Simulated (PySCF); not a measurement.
# Carbon: the same states on changed settings

An exercise on one series of results from a longer session: the logs are not shown, and one member is left open.

Method: unrestricted determinants in a Gaussian basis, no spin-orbit coupling in the energies. Code: PySCF 2.14.0.

## Starting point

| Quantity | Value |
| --- | --- |
| Element | carbon (Z = 6) |
| Basis | aug-cc-pVDZ |
| Hamiltonian | the non-relativistic Hamiltonian (point nucleus) |
| State 1 | C: [He] 2s2 2p2, high-spin 3P determinant |
| State 2 | C⁺: [He] 2s2 2p1, 2P determinant |
| Methods | UHF, TPSS, B3LYP, MP2, CCSD(T) |
| Core shells frozen in the correlated runs | valence: 1s2 (for C) |

The outer shells:

C [He] 2s2 2p2
```
[He] core
2s [↑↓]
2p [↑ ][↑ ][  ]
```

C+ [He] 2s2 2p1
```
[He] core
2s [↑↓]
2p [↑ ][  ][  ]
```

The sound run (aug-cc-pVDZ, the non-relativistic Hamiltonian (point nucleus), symmetry-adapted start, fine grid, valence correlation) gave:

```csv
species,method,energy (hartree)
C,UHF,-37.68776
C,TPSS,-37.85999
C,B3LYP,-37.85420
C,MP2 (valence),-37.74146
C,CCSD(T) (valence),-37.76487
C⁺,UHF,-37.29025
C⁺,TPSS,-37.43841
C⁺,B3LYP,-37.42906
C⁺,MP2 (valence),-37.33191
C⁺,CCSD(T) (valence),-37.35820
```

One driver process ran all states and methods and kept the integrals in memory. Each run is shown as a PySCF script that sums up its settings (the driver passes frozen orbitals as a list and adds second-order terms of double hybrids); the logs are those of the runs themselves.

Set-up of the first run:

It was started by

```
$ OMP_NUM_THREADS=1 python atomrun2.py TASK.json OUT
```

Contents of input.py:

```python
from pyscf import gto, scf, dft, mp, cc
import basis_set_exchange as bse
mol = gto.M(atom="C 0 0 0", charge=0, spin=2, symmetry="D2h",
            basis=gto.basis.parse(bse.get_basis("aug-cc-pVDZ", elements=["C"], fmt="nwchem", header=False)))
mf = scf.UHF(mol)
mf.irrep_nelec = {'Ag': (2, 2), 'B1u': (1, 0), 'B2u': (1, 0)}
mf.init_guess = "minao"
mf.max_cycle = 50
mf.kernel()
```

Among the steps run: Changed run, C, method by method; Changed run, C⁺.

One table of the session follows, with a row left open; its other results are not shown here.

Ionisation energy of C:

| method | sound run (eV) |
| --- | --- |
| UHF | 10.817 |
| TPSS | 11.472 |
| B3LYP | ? |
| MP2 | 11.145 |
| SCS-MP2 | 11.036 |
| CCSD | 11.050 |
| CCSD(T) | 11.066 |

**Question.** Estimate the row for B3LYP.

The run gave: sound run (eV): 11.568. In the column «sound run (eV)» it is the highest.

Run times: 16 of the runs behind this (PySCF) took 0.04 to 0.16 s of wall time each (median 0.095 s), on one thread of AMD EPYC 9R45. The hosts were shared with other jobs, which can slow a run. Work shared with other runs, such as the integrals, isn't counted.
